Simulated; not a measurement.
# BrH₂InO₂: one molecule under many settings

How do the results and run time of BrH₂InO₂ respond when the settings are drawn wide?

Method: the settings change from run to run; program: unnamed code, Gaussian basis.

2 further runs of the same task are left out: 2 for a known fault of the program. Runs told in other sessions of the task aren't counted.

### Step 1. The molecule

An earlier PBE0-D4 in a triple-zeta def2 set relaxation fixed the geometry. In takes a core potential in def2 sets; no spin-orbit term is included.

SMILES `[OH][In]([OH])[Br]`, 6 atoms, charge 0, spin multiplicity 1.

Atoms are counted from 1 here; the program's logs count them from 0.

Bond lengths: O1–In2 1.974 Å, O1–H5 0.961 Å, In2–O3 1.974 Å, In2–Br4 2.428 Å, O3–H6 0.961 Å. Angles: In2–O1–H5 112.8°, O1–In2–O3 121.8°, O1–In2–Br4 119.1°, O3–In2–Br4 119.1°, In2–O3–H6 112.8°.

### Step 2. PBE0/def2-mTZVPP

This run has multiplicity 3, the search for lower states set to light.

Input file in.yaml:

```yaml
crystal:
  periodic: [false, false, false]
  atoms:
    - {symbol: O, position_ang: [-1.068550, 1.306113, -0.506780]}
    - {symbol: In, position_ang: [-0.267668, -0.464965, -0.164058]}
    - {symbol: O, position_ang: [1.485561, -0.660731, 0.721059]}
    - {symbol: Br, position_ang: [-1.472485, -2.458034, -0.850356]}
    - {symbol: H, position_ang: [-0.513817, 2.030715, -0.206052]}
    - {symbol: H, position_ang: [1.878959, 0.182703, 0.959987]}
basis:
  gaussian: {orbitals: def2-mTZVPP}
magnetization: {spin_polarized: true, initial_magnetization: 2}
hamiltonian: {xc: {name: PBE0}}
scf: {lower_state_search: light}
```

Started as:

```sh
> dft run in.yaml --threads 4 --pin off --events-out ev --progress --plain --max-ram 10444MiB
```

Standard output:

```text
Functional definition: PBE0
  name "PBE0"
  cite "Adamo & Barone, J. Chem. Phys. 110, 6158 (1999) doi:10.1063/1.478522"
  cite "Perdew, Burke & Ernzerhof, Phys. Rev. Lett. 77, 3865 (1996) doi:10.1103/PhysRevLett.77.3865"
  parent pbe
  parameter a = 0.25
  parameter kappa = 0.804
  parameter beta = 0.06672455060314922
  exchange = (1 - a)*pbe_x(kappa = kappa, mu = beta*pi^2/3) + a*exact_x
  correlation = pbe_c(beta = beta)
1286 factors; integrals over basis functions are off by at most 4.7e-4 eV
mean field evaluation 1: about -79319.7829 eV, gradient 6.1e1 eV
mean field evaluation 2: about -79202.3349 eV, gradient 1.5e2 eV
mean field evaluation 4: about -79328.5195 eV, gradient 2.8e1 eV
mean field evaluation 8: about -79333.3305 eV, gradient 5.2e0 eV
mean field evaluation 16: about -79333.5246 eV, gradient 6.5e-2 eV
mean field evaluation 32: about -79333.7428 eV, gradient 2.6e-4 eV
mean field -79333.74280041 eV, -2915.4612735727 hartree, gradient 3.2e-6 eV, S^2 2.010258; 7 other end points of the search recorded, 0 dependent functions left out
reference -79333.74284713 eV, -2915.4612752898 hartree; 38, 36 occupied and 92, 94 virtual orbitals, 1286 factors
Total energy: -79333.74284713 eV, -2915.4612752898 hartree
```

Run time: 4.2 s. Hardware: 4 threads of AMD EPYC 9R45, shared host; peak memory 0.56 GiB.

⟨S²⟩ 2.010.

### Step 3. PBE/def2-mTZVP

Options: atoms shaken by 0.15 Å, D3(BJ) dispersion.

Input file in.yaml:

```yaml
crystal:
  periodic: [false, false, false]
  atoms:
    - {symbol: O, position_ang: [-1.171641, 1.393664, -0.483372]}
    - {symbol: In, position_ang: [-0.358711, -0.406844, -0.180862]}
    - {symbol: O, position_ang: [1.438132, -0.817254, 0.717198]}
    - {symbol: Br, position_ang: [-1.493092, -2.739991, -0.924018]}
    - {symbol: H, position_ang: [-0.777624, 2.003012, -0.022956]}
    - {symbol: H, position_ang: [1.704308, 0.154468, 1.181510]}
basis:
  gaussian: {orbitals: def2-mTZVP}
hamiltonian: {xc: {name: PBE}, dispersion: d3bj}
output: {forces: true}
```

Launched as before.

Standard output:

```text
Functional definition: PBE
  name "PBE"
  cite "Perdew, Burke & Ernzerhof, Phys. Rev. Lett. 77, 3865 (1996) doi:10.1103/PhysRevLett.77.3865"
  parent pbe
  parameter kappa = 0.804
  parameter beta = 0.06672455060314922
  exchange = pbe_x(kappa = kappa, mu = beta*pi^2/3)
  correlation = pbe_c(beta = beta)
1122 factors; their error is unknown
mean field evaluation 1: about -79317.9987 eV, gradient 9.9e1 eV
mean field evaluation 2: about -79143.3889 eV, gradient 2.4e2 eV
mean field evaluation 4: about -79330.2155 eV, gradient 4.3e1 eV
mean field evaluation 8: about -79334.9391 eV, gradient 1.2e0 eV
mean field evaluation 16: about -79334.9057 eV, gradient 2.5e-3 eV
mean field -79334.90573590 eV, -2915.5040106638 hartree, gradient 2.0e-5 eV, S^2 0.000000; 0 other end points of the search recorded, 0 dependent functions left out
the calculation of the forces begins
reference -79334.90579612 eV, -2915.5040128770 hartree; 37, 37 occupied and 89, 89 virtual orbitals, 1122 factors
Total energy: -79335.00445424 eV, -2915.5076384957 hartree
Atom 0 at    -1.171641     1.393664    -0.483372 Å, force    -4.066965    -6.025676    -4.601839 eV/Å
Atom 1 at    -0.358711    -0.406844    -0.180862 Å, force    -0.212822    -1.781179    -0.238580 eV/Å
Atom 2 at     1.438132    -0.817254     0.717198 Å, force     0.459791     3.690145     1.492414 eV/Å
Atom 3 at    -1.493092    -2.739991    -0.924018 Å, force     0.598812     1.452017     0.373254 eV/Å
Atom 4 at    -0.777624     2.003012    -0.022956 Å, force     3.945131     6.118950     4.553422 eV/Å
Atom 5 at     1.704308     0.154468     1.181510 Å, force    -0.723947    -3.454258    -1.578670 eV/Å
Dipole moment:     0.242162     0.690552     0.292807 e Å
```

Run time: 0.45 s. Hardware: 4 threads of AMD EPYC 9R45, shared host.

Largest force 8.604 eV/Å, dipole 3.79 D.

### Step 4. revPBE/def2-SVPD

Set apart from the defaults: atoms shaken by 0.15 Å, D4 dispersion.

Input file in.yaml:

```yaml
crystal:
  periodic: [false, false, false]
  atoms:
    - {symbol: O, position_ang: [-1.323718, 1.372656, -0.629568]}
    - {symbol: In, position_ang: [-0.310138, -0.673377, -0.193510]}
    - {symbol: O, position_ang: [1.662709, -0.439890, 0.435480]}
    - {symbol: Br, position_ang: [-1.419327, -2.446674, -0.798404]}
    - {symbol: H, position_ang: [-0.460243, 1.943007, -0.340333]}
    - {symbol: H, position_ang: [1.858438, 0.270487, 0.919430]}
basis:
  gaussian: {orbitals: def2-SVPD}
hamiltonian: {xc: {name: revPBE}, dispersion: d4}
output: {forces: true}
```

Same command.

Standard output:

```text
Functional definition: revPBE
  name "revPBE"
  cite "Zhang & Yang, Phys. Rev. Lett. 80, 890 (1998) doi:10.1103/PhysRevLett.80.890"
  cite "Perdew, Burke & Ernzerhof, Phys. Rev. Lett. 77, 3865 (1996) doi:10.1103/PhysRevLett.77.3865"
  parameter kappa = 1.245
  parameter beta = 0.06672455060314922
  exchange = pbe_x(kappa = kappa, mu = beta*pi^2/3)
  correlation = pbe_c(beta = beta)
1290 factors; their error is unknown
mean field evaluation 1: about -79312.7328 eV, gradient 9.3e1 eV
mean field evaluation 2: about -79080.2939 eV, gradient 2.5e2 eV
mean field evaluation 4: about -79321.9762 eV, gradient 6.0e1 eV
mean field evaluation 8: about -79330.1201 eV, gradient 8.1e-1 eV
mean field evaluation 16: about -79330.0788 eV, gradient 3.9e-4 eV
mean field -79330.07884340 eV, -2915.3266256361 hartree, gradient 3.4e-5 eV, S^2 0.000000; 0 other end points of the search recorded, 0 dependent functions left out
the calculation of the forces begins
reference -79330.07891398 eV, -2915.3266282301 hartree; 37, 37 occupied and 98, 98 virtual orbitals, 1290 factors
Total energy: -79330.35433499 eV, -2915.3367497655 hartree
Atom 0 at    -1.323718     1.372656    -0.629568 Å, force     3.748462    -0.301466     1.435582 eV/Å
Atom 1 at    -0.310138    -0.673377    -0.193510 Å, force     2.926380     7.262675     1.443026 eV/Å
Atom 2 at     1.662709    -0.439890     0.435480 Å, force    -1.994277    -5.485311    -3.652557 eV/Å
Atom 3 at    -1.419327    -2.446674    -0.798404 Å, force    -3.146669    -5.245422    -1.692241 eV/Å
Atom 4 at    -0.460243     1.943007    -0.340333 Å, force    -2.720456    -1.427305    -0.936026 eV/Å
Atom 5 at     1.858438     0.270487     0.919430 Å, force     1.186560     5.196829     3.402216 eV/Å
Dipole moment:     0.139463    -0.242503     0.228828 e Å
```

It took 0.55 s on 4 threads of AMD EPYC 9R45, shared host.

Largest force 7.962 eV/Å, dipole 1.74 D.

### Step 5. wB97/def2-mTZVP

Options: atoms shaken by 0.08 Å, finite nuclei.

Input file in.yaml:

```yaml
crystal:
  periodic: [false, false, false]
  atoms:
    - {symbol: O, position_ang: [-1.140230, 1.253908, -0.384994]}
    - {symbol: In, position_ang: [-0.174038, -0.526120, -0.028530]}
    - {symbol: O, position_ang: [1.449941, -0.590445, 0.764370]}
    - {symbol: Br, position_ang: [-1.392516, -2.434544, -0.848631]}
    - {symbol: H, position_ang: [-0.546311, 1.987886, -0.181260]}
    - {symbol: H, position_ang: [1.879223, 0.083714, 1.083934]}
basis:
  gaussian: {orbitals: def2-mTZVP, nuclear_model: gaussian}
hamiltonian: {xc: {name: wB97}}
output: {forces: true}
```

Same command.

Standard output:

```text
Functional definition: wB97
  name "wB97"
  cite "Chai & Head-Gordon, J. Chem. Phys. 128, 084106 (2008) doi:10.1063/1.2834918"
  cite "Becke, J. Chem. Phys. 107, 8554 (1997) doi:10.1063/1.475007"
  parameter omega = 0.4/bohr
  parameter cx1 = 1.13116
  parameter cx2 = -2.74915
  parameter cx3 = 12.0900
  parameter cx4 = -5.71642
  parameter css1 = -2.55352
  parameter css2 = 11.8926
  parameter css3 = -26.9452
  parameter css4 = 17.0927
  parameter cos1 = 3.99051
  parameter cos2 = -17.0066
  parameter cos3 = 1.07292
  parameter cos4 = 8.88211
  # The coefficients of nought are those of the uniform gas.
  exchange = spin_sum(e_x_unif_sr(omega)*poly(b97_u_x, 1, cx1, cx2, cx3, cx4)) + exact_x_lr(omega)
  correlation = spin_sum(e_c_pw_same_spin*poly(b97_u_same, 1, css1, css2, css3, css4))
      + integral(e_c_pw_opposite_spin*poly(b97_u_opposite, 1, cos1, cos2, cos3, cos4))
1122 factors; their error is unknown
414 factors; integrals over basis functions are off by at most 2.0e-5 eV
mean field evaluation 1: about -79344.4445 eV, gradient 7.5e1 eV
mean field evaluation 2: about -79339.1375 eV, gradient 9.5e1 eV
mean field evaluation 4: about -79353.8014 eV, gradient 4.3e0 eV
mean field evaluation 8: about -79353.8245 eV, gradient 7.2e-2 eV
mean field evaluation 16: about -79353.7922 eV, gradient 7.4e-5 eV
mean field -79353.79219335 eV, -2916.1980751734 hartree, gradient 7.4e-5 eV, S^2 0.000000; 0 other end points of the search recorded, 0 dependent functions left out
the calculation of the forces begins
reference -79353.79217737 eV, -2916.1980745861 hartree; 37, 37 occupied and 89, 89 virtual orbitals, 1122 factors
Total energy: -79353.79217737 eV, -2916.1980745861 hartree
Atom 0 at    -1.140230     1.253908    -0.384994 Å, force     0.630355    -0.910622     0.217698 eV/Å
Atom 1 at    -0.174038    -0.526120    -0.028530 Å, force    -4.886584     1.392988    -2.358651 eV/Å
Atom 2 at     1.449941    -0.590445     0.764370 Å, force     0.698105    -6.327755    -0.625845 eV/Å
Atom 3 at    -1.392516    -2.434544    -0.848631 Å, force    -0.106976    -0.271684    -0.051608 eV/Å
Atom 4 at    -0.546311     1.987886    -0.181260 Å, force    -0.115197     0.081481    -0.006800 eV/Å
Atom 5 at     1.879223     0.083714     1.083934 Å, force     3.780298     6.035593     2.825205 eV/Å
Dipole moment:     0.498074     0.306696     0.276155 e Å
```

Wall time 1.2 s (4 threads of AMD EPYC 9R45, shared host).

Largest force 7.662 eV/Å, dipole 3.11 D.

### Step 6. PBE0/STO-3G

Set apart from the defaults: a point charge of 0.50 e beside it, D3(BJ) with three-body dispersion, relativity set to scalar, the search for lower states set to off.

Input file in.yaml:

```yaml
crystal:
  periodic: [false, false, false]
  atoms:
    - {symbol: O, position_ang: [-1.068550, 1.306113, -0.506780]}
    - {symbol: In, position_ang: [-0.267668, -0.464965, -0.164058]}
    - {symbol: O, position_ang: [1.485561, -0.660731, 0.721059]}
    - {symbol: Br, position_ang: [-1.472485, -2.458034, -0.850356]}
    - {symbol: H, position_ang: [-0.513817, 2.030715, -0.206052]}
    - {symbol: H, position_ang: [1.878959, 0.182703, 0.959987]}
basis:
  gaussian: {orbitals: STO-3G, point_charges: [{charge: 0.50, position_ang: [5.489, -0.457, -0.889]}]}
hamiltonian: {xc: {name: PBE0}, dispersion: d3bjatm, pseudopotentials: {relativity: scalar}}
scf: {lower_state_search: off}
output: {forces: true}
```

Launched as before.

Standard output:

```text
Functional definition: PBE0
  name "PBE0"
  cite "Adamo & Barone, J. Chem. Phys. 110, 6158 (1999) doi:10.1063/1.478522"
  cite "Perdew, Burke & Ernzerhof, Phys. Rev. Lett. 77, 3865 (1996) doi:10.1103/PhysRevLett.77.3865"
  parent pbe
  parameter a = 0.25
  parameter kappa = 0.804
  parameter beta = 0.06672455060314922
  exchange = (1 - a)*pbe_x(kappa = kappa, mu = beta*pi^2/3) + a*exact_x
  correlation = pbe_c(beta = beta)
these checks for a lower state are left out or cut short: stability, starts, cluster_reference, orbital_swaps, neighbouring_geometries, increment
717 factors; integrals over basis functions are off by at most 4.6e-5 eV
mean field evaluation 1: about -231307.5737 eV, gradient 3.0e1 eV
mean field evaluation 2: about -231302.9078 eV, gradient 4.9e1 eV
mean field evaluation 4: about -231311.3281 eV, gradient 1.2e0 eV
mean field evaluation 8: about -231311.3208 eV, gradient 3.8e-2 eV
mean field -231311.32077318 eV, -8500.5342499697 hartree, gradient 3.4e-6 eV, S^2 0.000000; 0 other end points of the search recorded, 0 dependent functions left out
the calculation of the forces begins
reference -231311.32078855 eV, -8500.5342505347 hartree; 51, 51 occupied and 6, 6 virtual orbitals, 717 factors
Total energy: -231311.41942526 eV, -8500.5378753670 hartree
Relativity: scalar
Atom 0 at    -1.068550     1.306113    -0.506780 Å, force    -1.795127    -4.078966    -1.060204 eV/Å
Atom 1 at    -0.267668    -0.464965    -0.164058 Å, force     0.507532     1.230111     0.397913 eV/Å
Atom 2 at     1.485561    -0.660731     0.721059 Å, force    -2.430069    -3.419627    -1.551867 eV/Å
Atom 3 at    -1.472485    -2.458034    -0.850356 Å, force     0.627473     0.966657     0.334211 eV/Å
Atom 4 at    -0.513817     2.030715    -0.206052 Å, force     2.257491     2.149469     1.219181 eV/Å
Atom 5 at     1.878959     0.182703     0.959987 Å, force     0.829856     3.187616     0.653658 eV/Å
Dipole moment:     0.302568     0.598921     0.194972 e Å
Checks for a lower state left out: stability, starts, cluster_reference, orbital_swaps, neighbouring_geometries, increment
```

Wall time 0.35 s (4 threads of AMD EPYC 9R45, shared host).

Largest force 4.581 eV/Å, dipole 3.36 D.

### Step 7. r2SCAN50/def2-TZVPP

Options: atoms shaken by 0.08 Å, D4 dispersion, high accuracy.

Input file in.yaml:

```yaml
crystal:
  periodic: [false, false, false]
  atoms:
    - {symbol: O, position_ang: [-1.175867, 1.321473, -0.484809]}
    - {symbol: In, position_ang: [-0.140497, -0.352452, -0.050146]}
    - {symbol: O, position_ang: [1.395441, -0.788187, 0.769540]}
    - {symbol: Br, position_ang: [-1.322715, -2.524237, -0.795184]}
    - {symbol: H, position_ang: [-0.618611, 1.963031, -0.134135]}
    - {symbol: H, position_ang: [1.773201, 0.213725, 0.920296]}
basis:
  gaussian: {orbitals: def2-TZVPP}
hamiltonian: {xc: {name: r2SCAN50}, dispersion: d4}
accuracy: high
output: {forces: true}
```

Same command.

Standard output:

```text
Functional definition: r2SCAN50
  name "r2SCAN50"
  cite "Bursch, Neugebauer, Ehlert & Grimme, J. Chem. Phys. 156, 134105 (2022) doi:10.1063/5.0086040"
  cite "Furness, Kaplan, Ning, Perdew & Sun, J. Phys. Chem. Lett. 11, 8208 (2020) doi:10.1021/acs.jpclett.0c02405"
  cite "Furness, Kaplan, Ning, Perdew & Sun, J. Phys. Chem. Lett. 11, 9248 (2020) doi:10.1021/acs.jpclett.0c03077"
  parent r2scan
  parameter a = 0.5
  parameter k0 = 0.174
  parameter k1 = 0.065
  parameter a1 = 4.9479
  exchange = (1 - a)*r2scan_x(k0 = k0, k1 = k1, a1 = a1) + a*exact_x
  correlation = r2scan_c
3237 factors; integrals over basis functions are off by at most 2.6e-8 eV
mean field evaluation 1: about -79338.2015 eV, gradient 6.8e1 eV
mean field evaluation 2: about -79329.8737 eV, gradient 9.6e1 eV
mean field evaluation 4: about -79346.1925 eV, gradient 3.0e0 eV
mean field evaluation 8: about -79346.2539 eV, gradient 4.0e-1 eV
mean field evaluation 16: about -79346.2543 eV, gradient 8.6e-5 eV
mean field -79346.25425661 eV, -2915.9210611077 hartree, gradient 7.3e-8 eV, S^2 0.000000; 0 other end points of the search recorded, 0 dependent functions left out
the calculation of the forces begins
reference -79346.25425757 eV, -2915.9210611429 hartree; 37, 37 occupied and 151, 151 virtual orbitals, 3237 factors
Total energy: -79346.29339043 eV, -2915.9224992491 hartree
Atom 0 at    -1.175867     1.321473    -0.484809 Å, force     0.182472    -2.543049    -0.125219 eV/Å
Atom 1 at    -0.140497    -0.352452    -0.050146 Å, force    -6.561043    -0.091907    -3.448496 eV/Å
Atom 2 at     1.395441    -0.788187     0.769540 Å, force     5.840373     4.191575     2.839491 eV/Å
Atom 3 at    -1.322715    -2.524237    -0.795184 Å, force     0.545923     1.202768     0.345738 eV/Å
Atom 4 at    -0.618611     1.963031    -0.134135 Å, force     0.749852     1.875614     0.552960 eV/Å
Atom 5 at     1.773201     0.213725     0.920296 Å, force    -0.757577    -4.635001    -0.164474 eV/Å
Dipole moment:     0.634659     0.825115     0.342441 e Å
```

Run time: 6 s. Hardware: 4 threads of AMD EPYC 9R45, shared host; peak memory 1.1 GiB.

Largest force 7.729 eV/Å, dipole 5.26 D.

### Step 8. PBE0/x2c-TZVPPall

Options: D3(BJ) with three-body dispersion, high accuracy.

Input file in.yaml:

```yaml
crystal:
  periodic: [false, false, false]
  atoms:
    - {symbol: O, position_ang: [-1.068550, 1.306113, -0.506780]}
    - {symbol: In, position_ang: [-0.267668, -0.464965, -0.164058]}
    - {symbol: O, position_ang: [1.485561, -0.660731, 0.721059]}
    - {symbol: Br, position_ang: [-1.472485, -2.458034, -0.850356]}
    - {symbol: H, position_ang: [-0.513817, 2.030715, -0.206052]}
    - {symbol: H, position_ang: [1.878959, 0.182703, 0.959987]}
basis:
  gaussian: {orbitals: x2c-TZVPPall}
hamiltonian: {xc: {name: PBE0}, dispersion: d3bjatm}
accuracy: high
```

The command is unchanged.

Standard output:

```text
Functional definition: PBE0
  name "PBE0"
  cite "Adamo & Barone, J. Chem. Phys. 110, 6158 (1999) doi:10.1063/1.478522"
  cite "Perdew, Burke & Ernzerhof, Phys. Rev. Lett. 77, 3865 (1996) doi:10.1103/PhysRevLett.77.3865"
  parent pbe
  parameter a = 0.25
  parameter kappa = 0.804
  parameter beta = 0.06672455060314922
  exchange = (1 - a)*pbe_x(kappa = kappa, mu = beta*pi^2/3) + a*exact_x
  correlation = pbe_c(beta = beta)
3315 factors; integrals over basis functions are off by at most 1.4e-7 eV
mean field evaluation 1: about -235052.8979 eV, gradient 8.2e1 eV
mean field evaluation 2: about -235011.9410 eV, gradient 1.6e2 eV
mean field evaluation 4: about -235064.0857 eV, gradient 5.5e0 eV
mean field evaluation 8: about -235064.2278 eV, gradient 4.0e-1 eV
mean field evaluation 16: about -235064.2280 eV, gradient 2.9e-4 eV
mean field -235064.22802978 eV, -8638.4510478380 hartree, gradient 5.6e-8 eV, S^2 0.000000; 0 other end points of the search recorded, 0 dependent functions left out
reference -235064.22803258 eV, -8638.4510479410 hartree; 51, 51 occupied and 147, 147 virtual orbitals, 3315 factors
Total energy: -235064.32666929 eV, -8638.4546727732 hartree
Relativity: scalar
```

Wall time 3.7 s (4 threads of AMD EPYC 9R45, shared host); peak memory 1.2 GiB.

### Step 9. The runs in one table

| level | charge | multiplicity | geometry | functions | energy (eV) | time |
| --- | --- | --- | --- | --- | --- | --- |
| PBE0/def2-mTZVPP | 0 | 3 | relaxed | 130 | -79333.743 | 4.2 s |
| PBE/def2-mTZVP | 0 | 1 | shaken | 126 | -79335.004 | 0.45 s |
| revPBE/def2-SVPD | 0 | 1 | shaken | 135 | -79330.354 | 0.55 s |
| wB97/def2-mTZVP | 0 | 1 | shaken | 126 | -79353.792 | 1.2 s |
| PBE0/STO-3G | 0 | 1 | relaxed, point charge | 57 | -231311.419 | 0.35 s |
| r2SCAN50/def2-TZVPP | 0 | 1 | shaken | 188 | -79346.293 | 6 s |
| PBE0/x2c-TZVPPall | 0 | 1 | relaxed | 198 | -235064.327 | 3.7 s |

### Step 10. Outcome

| quantity | value |
| --- | --- |
| runs | 7 |
| quickest | PBE0/STO-3G, 0.35 s |
| slowest | r2SCAN50/def2-TZVPP, 6 s |

What this shows: The runs differ in state or geometry as well as level, so their energies can't be set against each other. Run time spans a factor of 17, from PBE0/STO-3G to r2SCAN50/def2-TZVPP. The jobs differ in tasks and options as well as level.
